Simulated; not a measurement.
# CHGeN (triplet): one geometry, many settings at a displaced geometry (v1)

Aim: run CHGeN (triplet) at one geometry under a spread of methods and options, and see what each costs and gives.

Computed with an electronic-structure code, Gaussian basis. Level: the settings change from run to run.

32 further runs of the same task are left out: 2 for a mislabelled method, 16 that didn't finish, 14 set aside as unsound or not needed.

**1. The geometry**

The geometry is a PBE0/def2-TZVP stationary point (not a proven minimum) with its atoms shifted at random (size 0.040 Å). No spin-orbit coupling is included. The filled d shell of Ge may be among the frozen orbitals whatever the setting's name suggests; the logs give the count.

4 atoms, charge 0, spin multiplicity 3.

Atoms are counted from 1 here; the program's logs count them from 0.

Bond lengths: Ge1–C2 1.894 Å, Ge1–H4 1.510 Å, C2–N3 1.202 Å. Angles: C2–Ge1–H4 117.6°, Ge1–C2–N3 177.6°.

**2. MRCISD+Q(relaxed)(6,7)/STO-3G**

Contents of in.yaml:

```yaml
crystal:
  periodic: [false, false, false]
  atoms:
    - {symbol: Ge, position_ang: [-0.005960, -0.039794, 0.655107]}
    - {symbol: C, position_ang: [-0.006794, 0.041675, -1.237343]}
    - {symbol: N, position_ang: [0.041170, 0.079535, -2.437943]}
    - {symbol: H, position_ang: [-0.061607, 1.266015, 1.410733]}
basis:
  gaussian: {orbitals: STO-3G, fitting: {mean_field: def2-universal-jkfit}}
magnetization: {spin_polarized: false, initial_magnetization: 2}
hamiltonian: {pseudopotentials: {relativity: none}}
correlation: {method: fic_mrcisd_q_relaxed, electrons: outside_noble_gas, active_space: {window: {electrons: 6, orbitals: 7}}}
```

Run with:

```console
$ dft run in.yaml --threads 1 --pin off --events-out ev --progress --plain --max-ram 2393MiB
```

What it wrote:

```text
Functional definition: HF
  name "HF"
  cite "Fock, Z. Phys. 61, 126 (1930) doi:10.1007/BF01340294"
  parent pbe
[...]
436 factors; integrals over basis functions are off by at most 1.6e-2 eV
[...]
mean field -58324.63819436 eV, -2143.3909197832 hartree, gradient 6.0e-7 eV, S^2 2.000000; 0 other end points of the search recorded, 0 dependent functions left out
reference -58324.63819436 eV, -2143.3909197832 hartree; 24, 22 occupied and 5, 7 virtual orbitals, 436 factors
state -58327.53986073 eV, -2143.4975540552 hartree
contracted CI cycle   1: correlation 0.00000000 eV, 0.0000000000 hartree, residual 1.09e1 eV
contracted CI cycle   2: correlation -2.11572442 eV, -0.0777514384 hartree, residual 3.01e0 eV
contracted CI cycle   3: correlation -2.29185737 eV, -0.0842242050 hartree, residual 1.46e0 eV
contracted CI cycle   4: correlation -2.33256196 eV, -0.0857200708 hartree, residual 5.70e-1 eV
contracted CI cycle   5: correlation -2.33969277 eV, -0.0859821233 hartree, residual 2.21e-1 eV
contracted CI cycle   6: correlation -2.34069165 eV, -0.0860188315 hartree, residual 1.18e-1 eV
contracted CI cycle   7: correlation -2.34099064 eV, -0.0860298191 hartree, residual 4.97e-2 eV
contracted CI cycle   8: correlation -2.34105006 eV, -0.0860320028 hartree, residual 2.11e-2 eV
contracted CI cycle   9: correlation -2.34105987 eV, -0.0860323636 hartree, residual 9.42e-3 eV
contracted CI cycle  10: correlation -2.34106176 eV, -0.0860324329 hartree, residual 3.63e-3 eV
[...]
state -58327.53986073 eV, -2143.4975540552 hartree; corrected -58330.01195506 eV, -2143.5884018462 hartree
state -58327.53932325 eV, -2143.4975343034 hartree
contracted CI cycle   1: correlation 0.00000000 eV, 0.0000000000 hartree, residual 1.09e1 eV
contracted CI cycle   2: correlation -2.18329962 eV, -0.0802347811 hartree, residual 2.54e0 eV
contracted CI cycle   3: correlation -2.31009392 eV, -0.0848943856 hartree, residual 1.25e0 eV
contracted CI cycle   4: correlation -2.33894871 eV, -0.0859547798 hartree, residual 4.45e-1 eV
contracted CI cycle   5: correlation -2.34313518 eV, -0.0861086295 hartree, residual 1.68e-1 eV
contracted CI cycle   6: correlation -2.34373598 eV, -0.0861307088 hartree, residual 8.98e-2 eV
contracted CI cycle   7: correlation -2.34391450 eV, -0.0861372693 hartree, residual 3.63e-2 eV
contracted CI cycle   8: correlation -2.34394363 eV, -0.0861383395 hartree, residual 1.47e-2 eV
contracted CI cycle   9: correlation -2.34394875 eV, -0.0861385277 hartree, residual 6.01e-3 eV
contracted CI cycle  10: correlation -2.34394961 eV, -0.0861385596 hartree, residual 2.74e-3 eV
contracted CI cycle  11: correlation -2.34394980 eV, -0.0861385662 hartree, residual 1.19e-3 eV
state -58327.53932325 eV, -2143.4975343034 hartree; corrected -58330.01476544 eV, -2143.5885051260 hartree
state -58327.53932325 eV, -2143.4975343034 hartree; corrected -58330.01476544 eV, -2143.5885051260 hartree
the orbitals are reached from a further start. From the first start the search ends at -58327.53971539 eV, -2143.4975487141 hartree
WARN: the results are in doubt because another end's mean lies 0.001 eV lower, and its corrected mean 0.003 eV higher
Total energy: -58330.01476544 eV, -2143.5885051260 hartree
In doubt: another end's mean lies 0.001 eV lower, and its corrected mean 0.003 eV higher
```

Run time: 22 s. Hardware: 1 thread of Intel Xeon at 2.50GHz, shared host.

From the report: 1,225 determinants; active occupations 1.91, 1.91, 1.00, 1.00, 0.09, 0.09, 0.00. Mind the lines of doubt at the end of the log.

**3. NEVPT2(6,6)/STO-3G**

Contents of in.yaml:

```yaml
crystal:
  periodic: [false, false, false]
  atoms:
    - {symbol: Ge, position_ang: [-0.005960, -0.039794, 0.655107]}
    - {symbol: C, position_ang: [-0.006794, 0.041675, -1.237343]}
    - {symbol: N, position_ang: [0.041170, 0.079535, -2.437943]}
    - {symbol: H, position_ang: [-0.061607, 1.266015, 1.410733]}
basis:
  gaussian: {orbitals: STO-3G}
magnetization: {spin_polarized: false, initial_magnetization: 2}
correlation: {method: sc_nevpt2, electrons: valence, active_space: {window: {electrons: 6, orbitals: 6}}}
accuracy: high
scf: {lower_state_search: off}
```

Same command.

What it wrote, cut to the lines that bear on the results:

```text
Functional definition: HF
  name "HF"
  cite "Fock, Z. Phys. 61, 126 (1930) doi:10.1007/BF01340294"
  parent pbe
[...]
429 factors; integrals over basis functions are off by at most 5.4e-9 eV
[...]
mean field -58324.61812971 eV, -2143.3901824208 hartree, gradient 8.8e-8 eV, S^2 2.000000; 0 other end points of the search recorded, 0 dependent functions left out
reference -58324.61812971 eV, -2143.3901824208 hartree; 24, 22 occupied and 5, 7 virtual orbitals, 429 factors
state -58327.49172371 eV, -2143.4957850525 hartree
state -58327.49172371 eV, -2143.4957850525 hartree; corrected -58329.39341682 eV, -2143.5656709851 hartree
Total energy: -58329.39341682 eV, -2143.5656709851 hartree
Checks for a lower state left out: stability, starts, cluster_reference, orbital_swaps, neighbouring_geometries, increment
```

It took 3.1 s on 1 thread of Intel Xeon at 2.50GHz, shared host.

From the report: 400 determinants; active occupations 1.91, 1.91, 1.00, 1.00, 0.09, 0.09.

**4. HF/6-31G**

Edit in.yaml of step 3 so:

```diff
@@ -8,6 +8,6 @@
 basis:
-  gaussian: {orbitals: STO-3G}
+  gaussian: {orbitals: 6-31G}
 magnetization: {spin_polarized: false, initial_magnetization: 2}
-correlation: {method: sc_nevpt2, electrons: valence, active_space: {window: {electrons: 6, orbitals: 6}}}
-accuracy: high
+hamiltonian: {xc: hf}
 scf: {lower_state_search: off}
+output: {orbitals: {seedname: orbitals}}
```

Same command.

What it wrote:

```text
Functional definition: HF
  name "HF"
  cite "Fock, Z. Phys. 61, 126 (1930) doi:10.1007/BF01340294"
  parent pbe
  exchange = exact_x
  correlation = 0
these checks for a lower state are left out or cut short: stability, starts, cluster_reference, orbital_swaps, neighbouring_geometries, increment
541 factors; integrals over basis functions are off by at most 4.7e-4 eV
mean field evaluation 1: about -58985.1518 eV, gradient 2.9e1 eV
mean field evaluation 2: about -58985.2377 eV, gradient 2.9e1 eV
mean field evaluation 4: about -58988.7847 eV, gradient 3.5e0 eV
mean field evaluation 8: about -58988.9766 eV, gradient 1.7e-1 eV
mean field -58988.97669064 eV, -2167.8049092166 hartree, gradient 1.4e-6 eV, S^2 2.000000; 0 other end points of the search recorded, 0 dependent functions left out
reference -58988.97669064 eV, -2167.8049092166 hartree; 24, 22 occupied and 25, 27 virtual orbitals, 541 factors
Total energy: -58988.97669064 eV, -2167.8049092166 hartree
Checks for a lower state left out: stability, starts, cluster_reference, orbital_swaps, neighbouring_geometries, increment
```

Wall time 2.2 s (1 thread of Intel Xeon at 2.50GHz, shared host).

**5. CCSD/6-31G**

Edit in.yaml of step 4 so:

```diff
@@ -9,5 +9,7 @@
   gaussian: {orbitals: 6-31G}
-magnetization: {spin_polarized: false, initial_magnetization: 2}
-hamiltonian: {xc: hf}
+magnetization: {spin_polarized: true, initial_magnetization: 2}
+hamiltonian: {xc: {name: B3LYP}}
+correlation: {method: ccsd, electrons: outside_noble_gas, diis_vectors: 4}
+accuracy: high
 scf: {lower_state_search: off}
-output: {orbitals: {seedname: orbitals}}
+output: {forces: true}
```

Same command.

What it wrote, cut to the lines that bear on the results:

```text
Functional definition: B3LYP
  name "B3LYP"
  cite "Stephens, Devlin, Chabalowski & Frisch, J. Phys. Chem. 98, 11623 (1994) doi:10.1021/j100096a001"
  cite "Becke, Phys. Rev. A 38, 3098 (1988) doi:10.1103/PhysRevA.38.3098"
  cite "Lee, Yang & Parr, Phys. Rev. B 37, 785 (1988) doi:10.1103/PhysRevB.37.785"
  cite "Vosko, Wilk & Nusair, Can. J. Phys. 58, 1200 (1980) doi:10.1139/p80-159"
[...]
935 factors; integrals over basis functions are off by at most 4.2e-9 eV
[...]
mean field -59049.21052908 eV, -2170.0184619513 hartree, gradient 4.0e-8 eV, S^2 2.009107; 0 other end points of the search recorded, 0 dependent functions left out
16 core orbitals not correlated: weight in the atoms' cores, before any rotation towards them, 0.997 or more for the frozen orbitals, at most 0.001 for the correlated occupied ones
reference -58988.39864265 eV, -2167.7836663446 hartree; 8, 6 occupied and 25, 27 virtual orbitals, 935 factors
second order -7.19329427 eV of doubles, -0.41183907 eV of singles
cycle   1  -6.81895786 eV  change    7.7e-1 eV  update   1.1e-1
[...]
cycle  28  -7.37073498 eV  change  -3.1e-10 eV  update  8.9e-10
[...]
Total energy: -58995.76937763 eV, -2168.0545358592 hartree
Atom 0 at    -0.005960    -0.039794     0.655107 Å, force     0.010562    -0.772911     0.269633 eV/Å
Atom 1 at    -0.006794     0.041675    -1.237343 Å, force     0.107026     0.163966    -1.883298 eV/Å
Atom 2 at     0.041170     0.079535    -2.437943 Å, force    -0.086234    -0.082605     1.252405 eV/Å
Atom 3 at    -0.061607     1.266015     1.410733 Å, force    -0.031353     0.691549     0.361260 eV/Å
Dipole moment:    -0.011095    -0.026848     0.770625 e Å
Checks for a lower state left out: starts, cluster_reference, orbital_swaps, neighbouring_geometries, increment
```

Run time: 41 s. Hardware: 1 thread of Intel Xeon at 2.50GHz, shared host.

From the report: ⟨S²⟩ of the determinant 2.009 (pure triplet: 2.00); correlation -7.3707 eV; T1 0.026; largest double amplitude 0.07. The orbitals are Kohn-Sham ones, so correlation energy and T1 don't compare with those on Hartree-Fock orbitals.

**6. CCSD(T) on ROHF/cc-pVDZ**

Contents of in.yaml:

```yaml
crystal:
  periodic: [false, false, false]
  atoms:
    - {symbol: Ge, position_ang: [-0.005960, -0.039794, 0.655107]}
    - {symbol: C, position_ang: [-0.006794, 0.041675, -1.237343]}
    - {symbol: N, position_ang: [0.041170, 0.079535, -2.437943]}
    - {symbol: H, position_ang: [-0.061607, 1.266015, 1.410733]}
basis:
  gaussian: {orbitals: cc-pVDZ}
magnetization: {spin_polarized: false, initial_magnetization: 2}
correlation: {method: ccsd_t, electrons: outside_noble_gas}
scf: {lower_state_search: off}
output: {forces: true}
```

The command is unchanged.

What it wrote, cut to the lines that bear on the results:

```text
Functional definition: HF
  name "HF"
  cite "Fock, Z. Phys. 61, 126 (1930) doi:10.1007/BF01340294"
  parent pbe
[...]
642 factors; integrals over basis functions are off by at most 1.1e-3 eV
[...]
mean field -58998.67669851 eV, -2168.1613779308 hartree, gradient 2.6e-6 eV, S^2 2.000000; 0 other end points of the search recorded, 0 dependent functions left out
16 core orbitals not correlated: weight in the atoms' cores, before any rotation towards them, 0.999 or more for the frozen orbitals, at most 0.001 for the correlated occupied ones
reference -58998.67669851 eV, -2168.1613779308 hartree; 8, 6 occupied and 36, 38 virtual orbitals, 642 factors
second order -9.42079520 eV of doubles, -0.03480317 eV of singles
cycle   1  -9.32267171 eV  change    1.3e-1 eV  update   1.0e-1
[...]
cycle  14  -9.86921830 eV  change    5.9e-7 eV  update   1.7e-6
perturbative correction -0.44885244 eV, -0.0164950230 hartree
[...]
Total energy: -59008.99476925 eV, -2168.5405600368 hartree
Atom 0 at    -0.005960    -0.039794     0.655107 Å, force    -0.000366    -0.614609     0.254198 eV/Å
Atom 1 at    -0.006794     0.041675    -1.237343 Å, force     0.135814     0.171897    -2.214732 eV/Å
Atom 2 at     0.041170     0.079535    -2.437943 Å, force    -0.110247    -0.099429     1.675342 eV/Å
Atom 3 at    -0.061607     1.266015     1.410733 Å, force    -0.025201     0.542141     0.285192 eV/Å
Dipole moment:    -0.010720    -0.017823     0.709854 e Å
Checks for a lower state left out: starts, cluster_reference, orbital_swaps, neighbouring_geometries, increment
```

It took 22 s on 1 thread of Intel Xeon at 2.50GHz, shared host.

From the report: correlation -10.3181 eV; T1 0.022; largest double amplitude 0.08.

**7. All runs side by side**

Where basis and cores are those of an earlier UCCSDT(Q)/cc-pVDZ run (-59009.0742 eV), and the state is the same kind, the miss against it is given. † marks a result that the program doubts.

```tsv
level	correlated	functions	energy (eV)	from UCCSDT(Q) (meV)	time
MRCISD+Q(relaxed)(6,7)/STO-3G †	outside noble gas	29	-58330.0148		22 s
NEVPT2(6,6)/STO-3G	valence	29	-58329.3934		3.1 s
HF/6-31G		49	-58988.9767		2.2 s
CCSD/6-31G (on B3LYP orbitals)	outside noble gas	49	-58995.7694		41 s
CCSD(T) on ROHF/cc-pVDZ	outside noble gas	60	-59008.9948	79.4	22 s
```

**8. Outcome**

```
quantity                                 value
    runs                                     5
quickest                       HF/6-31G, 2.2 s
 slowest  CCSD/6-31G (on B3LYP orbitals), 41 s
```

Total energies in different bases, with other cores or another treatment of relativity can't be set against each other. CCSD/6-31G (on B3LYP orbitals) took 19 times as long as HF/6-31G; the jobs differ in more than the method.
